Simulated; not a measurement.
**SiNi3: a frozen normal mode**

Aim: for SiNi3, trace the energy along mode 4.

Computed with an electronic-structure code (DFT PBEsol, scalar-relativistic, plane waves, PAW, unless a step's input says otherwise).

3 further runs of the same task are left out: 3 set aside as unsound or not needed. Runs told in other sessions of the task aren't counted.

**1. The starting structure**

The structure is cubic, space group Pm-3m (No. 221). Conventional cell: a = 3.461 Å, b = 3.461 Å, c = 3.461 Å, α = 90.00°, β = 90.00°, γ = 90.00°. Si (site symmetry m-3m) is surrounded by 12 Ni at 2.45 Å. Ni (site symmetry 4/mmm) has 4 Si at 2.45 Å and 8 Ni at 2.45 Å in its first shell of neighbours.

Coordinates:

```cif
data_structure
_symmetry_space_group_name_H-M 'P 1'
_symmetry_Int_Tables_number 1
_cell_length_a 3.4612
_cell_length_b 3.4612
_cell_length_c 6.9225
_cell_angle_alpha 90.000
_cell_angle_beta 90.000
_cell_angle_gamma 90.000
_cell_volume 82.93
loop_
_atom_site_label
_atom_site_type_symbol
_atom_site_fract_x
_atom_site_fract_y
_atom_site_fract_z
_atom_site_occupancy
Si1 Si 0.00000 0.00000 0.50000 1
Si2 Si 0.00000 0.00000 0.00000 1
Ni1 Ni 0.00000 0.50000 0.25000 1
Ni2 Ni 0.00000 0.50000 0.75000 1
Ni3 Ni 0.50000 0.00000 0.25000 1
Ni4 Ni 0.50000 0.00000 0.75000 1
Ni5 Ni 0.50000 0.50000 0.00000 1
Ni6 Ni 0.50000 0.50000 0.50000 1
```

It is built from the cell relaxed beforehand with the same method (10.37 Å³/atom).

**2. The reference cell**

The cell is repeated 2 times, 8 atoms in all. The reference gives a free energy of -36077.0846 eV, pressure -0.02 GPa, largest force 0.000 eV/Å and gap on the mesh none (metal). It was computed beforehand with the settings of the runs below.

**3. Next: a frozen normal mode**

Mode 4 of the phonon run on this cell, counted from the lowest, is frozen in: each atom moves by x times its row below, so x is the largest displacement.

```
atom      ux      uy     uz
 Si1   0.000   0.000  0.000
 Si2   0.000   0.000  0.000
 Ni3  -0.445  -0.896  0.000
 Ni4   0.445   0.896  0.000
 Ni5  -0.631  -0.631  0.000
 Ni6   0.631   0.631  0.000
 Ni7   0.000   0.000  0.000
 Ni8   0.000   0.000  0.000
```

**4. At x = -0.120 Å**

input.yaml

```yaml
crystal:
  lattice:
    - [3.46124576, 0.0, 0.0]
    - [0.0, 3.46124576, 0.0]
    - [0.0, 0.0, 6.9224915201]
  atoms:
    - { symbol: Si, position: [0.0, 0.0, 0.5] }
    - { symbol: Si, position: [0.0, 0.0, 0.0] }
    - { symbol: Ni, position: [0.0154123375, 0.5310554488, 0.25] }
    - { symbol: Ni, position: [-0.0154123375, 0.4689445512, 0.75] }
    - { symbol: Ni, position: [0.5218777754, 0.0218777754, 0.25] }
    - { symbol: Ni, position: [0.4781222246, -0.0218777754, 0.75] }
    - { symbol: Ni, position: [0.5, 0.5, 0.0] }
    - { symbol: Ni, position: [0.5, 0.5, 0.5] }
basis:
  ecutwfc: 420
kpoints:
  mp_grid: { grid: [14, 14, 8] }
hamiltonian:
  xc: pbesol
scf:
  occupations: { method: gaussian, width: 0.15 }
output:
  forces: true
  stress: true
  eigenvalues: true
```

Command:

```console
$ dft run input.yaml --threads 2 --pin off --max-ram 5120MiB --backend cpu --events-out ev --progress --plain --runs-dir out
```

Standard output (excerpt; [...] marks lines left out):

```text
Warning: RAYON_NUM_THREADS=2 ignored (pool sized by the plan → 2); use --threads N
[...]
Pseudopotentials: kind: paw
Pseudopotential: Si, paw, valence charge 4, recommended cutoff 420 eV (normal), Si.paw
Pseudopotential: Ni, paw, valence charge 18, recommended cutoff 420 eV (normal), Ni.paw
Functional definition: PBEsol
[...]
Crystal: 8 atoms, lattice volume = 82.933 Å³
Basis set: ecut = 420 eV, 1619 PW (Γ), exchange–correlation on 48×48×96 points (8 copies of the dense FFT grid, shifted against one another)
Bands: 70, of which v1, the nominal top of the filled ones, is band 58 counted from 1 (57 counted from 0)
Symmetry: 4 space group operations
Space group: P21/m (ITA 11), of the structure as read, at distance tolerance 4.4e-5 Å
k-points: 500 of 1568
[...]
SCF iter   1: F=—  HF=-36077.000501 eV  |F-HF|=—  |Δ(HF+E_count)|=         —  Δρ=2.14e-2  dr2=1.92e-1  ethr=1.77e-3  ⟨swp⟩=5.1  Hψ=120279  notcnv=0  defer=102
[...]
SCF iter   7: F=-36076.959857 eV  HF=-36076.959857 eV  |F-HF|=1.92e-8  |Δ(HF+E_count)|=   3.74e-8  Δρ=8.06e-6  dr2=3.19e-8  ethr=8.62e-11  ⟨swp⟩=9.5  Hψ=159788  notcnv=0
[...]
SCF converged after 7 iterations
Free energy (F): -36076.959857 eV
[...]
E sigma→0 (E₀):  -36076.939045 eV
Entropy (-TS):   -0.041623 eV (-5.203 meV/atom)
Fermi energy:    18.223779 eV
[...]
--- Forces (eV/Å), atoms counted from 1 ---
  atom   1  Si     0.00000000     0.00000000     0.00000000
  atom   2  Si    -0.00000000     0.00000000     0.00000000
  atom   3  Ni    -0.24975194    -0.52445121    -0.00000000
  atom   4  Ni     0.24975194     0.52445121     0.00000000
  atom   5  Ni    -0.36681108    -0.35963401    -0.00000000
  atom   6  Ni     0.36681108     0.35963401     0.00000000
  atom   7  Ni     0.00000000     0.00000000    -0.00000000
  atom   8  Ni    -0.00000000     0.00000000    -0.00000000
[...]
--- Stress (GPa, compression-positive) ---
        0.458806      -0.477301      -0.000000
       -0.477302       0.742086      -0.000000
       -0.000000      -0.000000       1.397679
  P = ⅓ Tr σ = 0.8662 GPa (8.662 kbar)
--- Band table (eV; the first three rows and the last of 500) ---
[...]
```

Run time: 47 s. Hardware: 2 threads of Intel Xeon Platinum 8488C (Sapphire Rapids), shared host; peak memory 2 GiB.

**5. At x = 0.090 Å**

input.yaml

```yaml
crystal:
  lattice:
    - [3.46124576, 0.0, 0.0]
    - [0.0, 3.46124576, 0.0]
    - [0.0, 0.0, 6.9224915201]
  atoms:
    - { symbol: Si, position: [0.0, 0.0, 0.5] }
    - { symbol: Si, position: [0.0, 0.0, 0.0] }
    - { symbol: Ni, position: [-0.0115592531, 0.4767084134, 0.25] }
    - { symbol: Ni, position: [0.0115592531, 0.5232915866, 0.75] }
    - { symbol: Ni, position: [0.4835916685, -0.0164083315, 0.25] }
    - { symbol: Ni, position: [0.5164083315, 0.0164083315, 0.75] }
    - { symbol: Ni, position: [0.5, 0.5, 0.0] }
    - { symbol: Ni, position: [0.5, 0.5, 0.5] }
basis:
  ecutwfc: 420
kpoints:
  mp_grid: { grid: [14, 14, 8] }
hamiltonian:
  xc: pbesol
scf:
  occupations: { method: gaussian, width: 0.15 }
output:
  forces: true
  stress: true
  eigenvalues: true
```

Command:

```console
$ dft run input.yaml --threads 2 --pin off --max-ram 5120MiB --backend cpu --events-out ev --progress --plain --runs-dir out
```

Standard output (excerpt; [...] marks lines left out):

```text
[...]
SCF converged after 7 iterations
Free energy (F): -36077.014416 eV
[...]
E sigma→0 (E₀):  -36076.993549 eV
Entropy (-TS):   -0.041733 eV (-5.217 meV/atom)
Fermi energy:    18.225514 eV
[...]
--- Forces (eV/Å), atoms counted from 1 ---
  atom   1  Si    -0.00000000     0.00000000    -0.00000000
  atom   2  Si     0.00000000     0.00000000     0.00000000
  atom   3  Ni     0.18976151     0.39124527     0.00000000
  atom   4  Ni    -0.18976151    -0.39124527    -0.00000000
  atom   5  Ni     0.27449276     0.27151662     0.00000000
  atom   6  Ni    -0.27449276    -0.27151662    -0.00000000
  atom   7  Ni     0.00000000    -0.00000000    -0.00000000
  atom   8  Ni    -0.00000000    -0.00000000    -0.00000000
[...]
--- Stress (GPa, compression-positive) ---
        0.248075      -0.267833      -0.000000
       -0.267834       0.408867      -0.000000
       -0.000000      -0.000000       0.775013
  P = ⅓ Tr σ = 0.4773 GPa (4.773 kbar)
--- Band table (eV; the first three rows and the last of 500) ---
[...]
```

Wall time 47 s (2 threads of Intel Xeon Platinum 8488C (Sapphire Rapids), shared host); peak memory 2 GiB.

**6. At x = -0.060 Å**

input.yaml

```yaml
crystal:
  lattice:
    - [3.46124576, 0.0, 0.0]
    - [0.0, 3.46124576, 0.0]
    - [0.0, 0.0, 6.9224915201]
  atoms:
    - { symbol: Si, position: [0.0, 0.0, 0.5] }
    - { symbol: Si, position: [0.0, 0.0, 0.0] }
    - { symbol: Ni, position: [0.0077061687, 0.5155277244, 0.25] }
    - { symbol: Ni, position: [-0.0077061687, 0.4844722756, 0.75] }
    - { symbol: Ni, position: [0.5109388877, 0.0109388877, 0.25] }
    - { symbol: Ni, position: [0.4890611123, -0.0109388877, 0.75] }
    - { symbol: Ni, position: [0.5, 0.5, 0.0] }
    - { symbol: Ni, position: [0.5, 0.5, 0.5] }
basis:
  ecutwfc: 420
kpoints:
  mp_grid: { grid: [14, 14, 8] }
hamiltonian:
  xc: pbesol
scf:
  occupations: { method: gaussian, width: 0.15 }
output:
  forces: true
  stress: true
  eigenvalues: true
  write_density: true
  write_potential: true
  elf: true
  volumetric_format: npy
```

Command:

```console
$ dft run input.yaml --threads 2 --pin off --max-ram 5120MiB --backend cpu --events-out ev --progress --plain --runs-dir out
```

Standard output (excerpt; [...] marks lines left out):

```text
[...]
SCF converged after 7 iterations
Free energy (F): -36077.053383 eV
[...]
E sigma→0 (E₀):  -36077.032470 eV
Entropy (-TS):   -0.041825 eV (-5.228 meV/atom)
Fermi energy:    18.226787 eV
[...]
--- Forces (eV/Å), atoms counted from 1 ---
  atom   1  Si     0.00000000     0.00000000     0.00000000
  atom   2  Si    -0.00000000     0.00000000     0.00000000
  atom   3  Ni    -0.12766493    -0.25980664    -0.00000000
  atom   4  Ni     0.12766493     0.25980664     0.00000000
  atom   5  Ni    -0.18269001    -0.18185577    -0.00000000
  atom   6  Ni     0.18269001     0.18185577     0.00000000
  atom   7  Ni     0.00000000    -0.00000000    -0.00000000
  atom   8  Ni     0.00000000    -0.00000000    -0.00000000
[...]
--- Stress (GPa, compression-positive) ---
        0.096571      -0.118840      -0.000000
       -0.118841       0.168493      -0.000000
       -0.000000      -0.000000       0.330827
  P = ⅓ Tr σ = 0.1986 GPa (1.986 kbar)
--- Band table (eV; the first three rows and the last of 500) ---
[...]
```

Wall time 62 s (2 threads of Intel Xeon Platinum 8488C (Sapphire Rapids), shared host); peak memory 1.9 GiB.

Density in a lattice plane of the grid's cell (edges 3.46 and 6.92 Å, at 0.000 of the third edge), which holds Si and Ni.

Ten even steps from '0' (0.04 e/Å³) to '9' (55.21 e/Å³):
```
000000000000
000000000000
000000000000
000002310000
000015940000
000002410000
000000000000
000000000000
000000000000
000000000000
000000000000
000000000000
000000000000
000001420000
000004951000
000001320000
000000000000
000000000000
000000000000
000000000000
```
Columns run along the first of these edges and rows up along the second, over one cell in 12 and 20 even steps from the bottom left corner. Atoms in the plane (fractional): Si at (0.00, 0.50), Si at (0.00, 0.00), Ni at (0.51, 0.25), Ni at (0.49, 0.75).

ELF in the same plane.

Ten even steps from ' ' (0.17) to '@' (0.71):
```
..::++##++::  ::++##++..
==**%%**::      ::**%%**
****++::  ......  ::++**
::::..  ::==**--..  ..::
....    --##@@**::    ..
::::..  ::==**==..  ..::
****++::  ......  ::++**
++**%%**::      ::**%%**
..::++##++::  ::==##++..
**..--**++::  ::++**--..
....++##==::  ::++##++::
++**%%**::      ::**%%**
****++::  ......  ::++**
::::..  ..==**==::  ..::
....    ::**@@##--    ..
::::..  ..--**==::  ..::
****++::  ......  ::++**
==**%%**::      ::**%%**
....++##++::  ::++##++::
##::::**++::  ::++**::::
```
Columns run along the first of these edges and rows up along the second, over one cell in 12 and 20 even steps from the bottom left corner. Atoms in the plane (fractional): Si at (0.00, 0.50), Si at (0.00, 0.00), Ni at (0.51, 0.25), Ni at (0.49, 0.75).

Both are smooth fields of the valence electrons: close to the nuclei they are not physical.

Outside the cores ELF peaks at 0.66 on the Si–Ni line, 0.9 Å from Si; 0.66 beside Si, off the lines to its neighbours, 1.0 Å from Si.

**7. Point x = 0.030 Å**

input.yaml

```yaml
crystal:
  lattice:
    - [3.46124576, 0.0, 0.0]
    - [0.0, 3.46124576, 0.0]
    - [0.0, 0.0, 6.9224915201]
  atoms:
    - { symbol: Si, position: [0.0, 0.0, 0.5] }
    - { symbol: Si, position: [0.0, 0.0, 0.0] }
    - { symbol: Ni, position: [-0.0038530844, 0.4922361378, 0.25] }
    - { symbol: Ni, position: [0.0038530844, 0.5077638622, 0.75] }
    - { symbol: Ni, position: [0.4945305562, -0.0054694438, 0.25] }
    - { symbol: Ni, position: [0.5054694438, 0.0054694438, 0.75] }
    - { symbol: Ni, position: [0.5, 0.5, 0.0] }
    - { symbol: Ni, position: [0.5, 0.5, 0.5] }
basis:
  ecutwfc: 420
kpoints:
  mp_grid: { grid: [14, 14, 8] }
hamiltonian:
  xc: pbesol
scf:
  occupations: { method: gaussian, width: 0.15 }
output:
  forces: true
  stress: true
  eigenvalues: true
```

Command:

```console
$ dft run input.yaml --threads 2 --pin off --max-ram 5120MiB --backend cpu --events-out ev --progress --plain --runs-dir out
```

Standard output (excerpt; [...] marks lines left out):

```text
Warning: RAYON_NUM_THREADS=2 ignored (pool sized by the plan → 2); use --threads N
[...]
Pseudopotentials: kind: paw
Pseudopotential: Si, paw, valence charge 4, recommended cutoff 420 eV (normal), Si.paw
Pseudopotential: Ni, paw, valence charge 18, recommended cutoff 420 eV (normal), Ni.paw
Functional definition: PBEsol
[...]
Crystal: 8 atoms, lattice volume = 82.933 Å³
Basis set: ecut = 420 eV, 1619 PW (Γ), exchange–correlation on 48×48×96 points (8 copies of the dense FFT grid, shifted against one another)
Bands: 70, of which v1, the nominal top of the filled ones, is band 58 counted from 1 (57 counted from 0)
Symmetry: 4 space group operations
Space group: P21/m (ITA 11), of the structure as read, at distance tolerance 4.4e-5 Å
k-points: 500 of 1568
[...]
SCF converged after 7 iterations
Free energy (F): -36077.076760 eV
[...]
E sigma→0 (E₀):  -36077.055818 eV
Entropy (-TS):   -0.041884 eV (-5.235 meV/atom)
Fermi energy:    18.227563 eV
[...]
--- Forces (eV/Å), atoms counted from 1 ---
  atom   1  Si    -0.00000000     0.00000000     0.00000000
  atom   2  Si    -0.00000000     0.00000000     0.00000000
  atom   3  Ni     0.06417756     0.12959032     0.00000000
  atom   4  Ni    -0.06417756    -0.12959032    -0.00000000
  atom   5  Ni     0.09125138     0.09117987     0.00000000
  atom   6  Ni    -0.09125138    -0.09117987    -0.00000000
  atom   7  Ni     0.00000000     0.00000000    -0.00000000
  atom   8  Ni    -0.00000000     0.00000000    -0.00000000
[...]
--- Stress (GPa, compression-positive) ---
        0.005262      -0.029681      -0.000000
       -0.029682       0.023312      -0.000000
       -0.000000      -0.000000       0.064529
  P = ⅓ Tr σ = 0.0310 GPa (0.310 kbar)
--- Band table (eV; the first three rows and the last of 500) ---
[...]
```

It took 46 s on 2 threads of Intel Xeon Platinum 8488C (Sapphire Rapids), shared host; peak memory 2 GiB.

(Continued in part 2 of 2.)
